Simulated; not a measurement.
**CuTe (Pmmn): relaxation of cell and ions**

A script is to give a relaxation of cell and ions; the system is CuTe (Pmmn).

All numbers are computed with an electronic-structure code, driven from Python. Level of theory: DFT PBEsol, plane waves, PAW.

### Step 1. The system

The structure is orthorhombic, space group Pmmn (No. 59). Conventional cell: a = 3.155 Å, b = 4.092 Å, c = 6.956 Å, α = 90.00°, β = 90.00°, γ = 90.00°. Around Cu (site symmetry mm2) lie 4 Te at 2.60 to 2.76 Å and 4 Cu at 2.67 Å. Around Te (site symmetry mm2) lie 4 Cu at 2.60 to 2.76 Å.

No structure file is read: the coordinates are typed or built in the script.

### Step 2. The script

Contents of vcrelax.py:

```python
'''Variable-cell relaxation of CuTe.'''

import logging
import sys

import dft as az
from ase.data import atomic_numbers
import numpy as np
import spglib

logging.basicConfig(stream=sys.stdout, format='%(levelname)s %(message)s')
logger = logging.getLogger('cute')
logger.setLevel(logging.INFO)

def edges_and_angles(cell):
    cell = np.asarray(cell)
    a, b, c = np.linalg.norm(cell, axis=1)
    cosines = cell[1] @ cell[2] / (b * c), cell[0] @ cell[2] / (a * c), cell[0] @ cell[1] / (a * b)
    return (a, b, c, *np.degrees(np.arccos(cosines)))

cell = (
    az.Lattice.from_parameters(3.155, 4.092, 6.956, alpha=90.0, beta=90.0, gamma=90.0)
    .atom('Cu', [0.0, 0.5, 0.4527])
    .atom('Cu', [0.5, 0.0, 0.5473])
    .atom('Te', [0.0, 0.0, 0.2213])
    .atom('Te', [0.5, 0.5, 0.7787])
)

# only the volume may change
model = (
    cell.calculation()
    .functional(az.Functional.PBESOL)
    .occupations('cold', width=150 * az.meV)
    .kpoints(9, 7, 5)
    .relax(force_tolerance=0.01, fix_cell=['shape'])
)
steps = []


def collect(event):
    if event['event'] == 'relax_step':
        steps.append(event['data'])


done = model.session().plan().execute(on_event=collect)
data = done.report
for s in steps:
    flag = '' if s['accepted'] else '  (rejected)'
    logger.info('step %2d  E = %.5f eV  largest force component = %.4f eV/A%s' % (s['step'], s['lagrangian_ev'], s['allowed_force_max_ev_ang'], flag))

first, last = steps[0], steps[-1]
symbols = [site.symbol for site in done.lattice.sites]
logger.info(f'energy gained {first["lagrangian_ev"] - last["lagrangian_ev"]:.4f} eV in {len(steps) - 1} steps')
for label, vectors in (('before', first['cell_ang']), ('after', done.lattice.cell_ang)):
    print(label, 'a b c (A) {:.4f} {:.4f} {:.4f}  angles {:.2f} {:.2f} {:.2f}'.format(*edges_and_angles(vectors)), f' V = {abs(np.linalg.det(vectors)):.3f} A^3')
print('final stress xx yy zz (GPa, compression positive):', np.round(np.diag(data['stress_gpa']), 3) + 0.0)

logger.info('relaxed fractional positions')
for site in done.lattice.sites:
    print(f'  {site.symbol:2s}', ' '.join(f'{v % 1:8.5f}' for v in np.round(site.position_frac, 5)))

logger.info('atom   start x y z (A)              end x y z (A)')
for symbol, a, b in zip(symbols, first['positions_ang'], last['positions_ang']):
    print(f'{symbol:3s}', ' '.join(f'{v:8.4f}' for v in a), '  ', ' '.join(f'{v:8.4f}' for v in b))

for key in ('converged', 'n_iterations', 'n_electrons', 'n_kpoints', 'n_pw', 'n_symmetry_ops', 'free_energy_ev', 'fermi_energy_ev'):
    logger.info(f'{key:18s} {data[key]}')

spg_cell = (done.lattice.cell_ang, [s.position_frac for s in done.lattice.sites], [atomic_numbers[s.symbol] for s in done.lattice.sites])
# the group found depends on the tolerance
for tolerance in (1e-5, 1e-3, 1e-1):
    logger.info(f'symprec {tolerance:g} A: {spglib.get_spacegroup(spg_cell, symprec=tolerance)}')
print('operations used by the run:', data['n_symmetry_ops'])
```

### Step 3. What the engine is handed

The package turns the script's settings into the engine's input:

```yaml
crystal:
  lattice:
    a: 3.155
    b: 4.092
    c: 6.956
    alpha: 90.0
    beta: 90.0
    gamma: 90.0
  atoms:
    - { symbol: Cu, position: [0.0, 0.5, 0.4527] }
    - { symbol: Cu, position: [0.5, 0.0, 0.5473] }
    - { symbol: Te, position: [0.0, 0.0, 0.2213] }
    - { symbol: Te, position: [0.5, 0.5, 0.7787] }
kpoints:
  mp_grid:
    grid: [9, 7, 5]
hamiltonian:
  xc: pbesol
scf:
  occupations:
    method: cold
    width: 0.15
relax:
  f_tol: 0.01
  cell:
    fix: [shape]
```

### Step 4. Launch

Command:

```
$ python vcrelax.py
```

The log of the run:

```text
DeckWarning: basis.ecutwfc = 420 eV, auto-derived from the records' recommended cutoffs: set by Cu (normal level)
INFO step  1  E = -26980.73235 eV  largest force component = 0.3304 eV/A
INFO step  2  E = -26980.75915 eV  largest force component = 0.1779 eV/A
INFO step  3  E = -26980.76321 eV  largest force component = 0.0538 eV/A
INFO step  4  E = -26980.76367 eV  largest force component = 0.0270 eV/A
INFO step  5  E = -26980.76379 eV  largest force component = 0.0013 eV/A
INFO step  6  E = -26980.76288 eV  largest force component = 0.0013 eV/A
INFO energy gained 0.0305 eV in 5 steps
before a b c (A) 3.1550 4.0920 6.9560  angles 90.00 90.00 90.00  V = 89.804 A^3
after a b c (A) 3.1233 4.0508 6.8860  angles 90.00 90.00 90.00  V = 87.121 A^3
final stress xx yy zz (GPa, compression positive): [ 1.788 -1.94   0.112]
INFO relaxed fractional positions
  Cu  0.00000  0.50000  0.45729
  Cu  0.50000  0.00000  0.54271
  Te  0.00000  0.00000  0.22268
  Te  0.50000  0.50000  0.77732
INFO atom   start x y z (A)              end x y z (A)
Cu    0.0000   2.0460   3.1490      0.0000   2.0254   3.1489
Cu    1.5775   0.0000   3.8070      1.5616   0.0000   3.7371
Te    0.0000   0.0000   1.5394      0.0000   0.0000   1.5334
Te    1.5775   2.0460   5.4166      1.5616   2.0254   5.3526
INFO converged          True
INFO n_iterations       7
INFO n_electrons        70.0
INFO n_kpoints          60
INFO n_pw               1717
INFO n_symmetry_ops     8
INFO free_energy_ev     -26980.762879920723
INFO fermi_energy_ev    11.304651870944133
INFO symprec 1e-05 A: Pmmn (59)
INFO symprec 0.001 A: Pmmn (59)
INFO symprec 0.1 A: Pmmn (59)
operations used by the run: 8
```

(Warnings from the package without file and line.)

It took 57 s on 1 thread of Arm Neoverse V2, shared host; peak memory 0.55 GiB.

### Step 5. The run's own record

From the engine's report, whether the script printed it or not:

```
                                                                  item         value
                                                     SCF cycles in all            37
                                                       k-points solved            60
                                                           plane waves          1717
                                                                 bands            42
                                                     valence electrons            70
                                                      free energy (eV)  -26980.76288
                                                      Fermi level (eV)        11.305
lowest empty less highest filled level on the mesh, by band count (eV)        -4.330
                              pressure (GPa; positive when compressed)         -0.01
```

### Step 6. How the relaxation went

Step by step:

| step | energy from step 1 (eV/cell) | largest force component (eV/Å) | pressure (GPa) | volume (Å³) |
| --- | --- | --- | --- | --- |
| 1 | 0.0000 | 0.3304 | -2.58 | 89.80 |
| 2 | -0.0268 | 0.1779 | 0.88 | 86.60 |
| 3 | -0.0309 | 0.0538 | 0.01 | 86.90 |
| 4 | -0.0313 | 0.0270 | 0.02 | 86.91 |
| 5 | -0.0314 | 0.0013 | -0.02 | 87.12 |
| 6 | -0.0305 | 0.0013 | -0.01 | 87.12 |

Step 1 is the start. Step 6 repeats the geometry before it on a plane-wave basis chosen anew for that cell, so its energy need not be comparable with the rows above.

|  | before | after | change |
| --- | --- | --- | --- |
| a (Å) | 3.155 | 3.123 | -1.0 % |
| b (Å) | 4.092 | 4.051 | -1.0 % |
| c (Å) | 6.956 | 6.886 | -1.0 % |
| volume (Å³/atom) | 22.45 | 21.78 | -3.0 % |
| shortest distance (Å) | 2.603 | 2.591 | -0.5 % |
| space group (0.01 Å) | Pmmn | Pmmn | same |

Forces and stress were held to the start's 8 operations: a distortion of lower symmetry was not tested.

### Step 7. What came out

| quantity | value |
| --- | --- |
| free energy | -26980.7629 eV (-6745.1907 eV/atom) |
| moves of the relaxation | 4 |
| energy gained (ahead of the last change of basis) | 7.9 meV/atom |
| last largest force component | 0.0013 eV/Å |
| relaxed conventional cell | a = 3.123 Å, b = 4.051 Å, c = 6.886 Å, α = 90.00°, β = 90.00°, γ = 90.00° |
| space group at the end | Pmmn |

The volume shrank by 3.0 % over 4 moves (some cell parameters were held, so the cell is relaxed in part), and the space group stayed Pmmn. Caveats:
- Only differences from the Fermi energy are physical; the zero of the scale is a convention.
- Energies along a relaxation are free energies. Rows at an unchanged volume are solved on a plane-wave basis chosen afresh for that cell, so the energy jumps there and such rows are no steps of the walk.
- The structure is layered, and without a dispersion term the spacing of the layers is poorly determined.
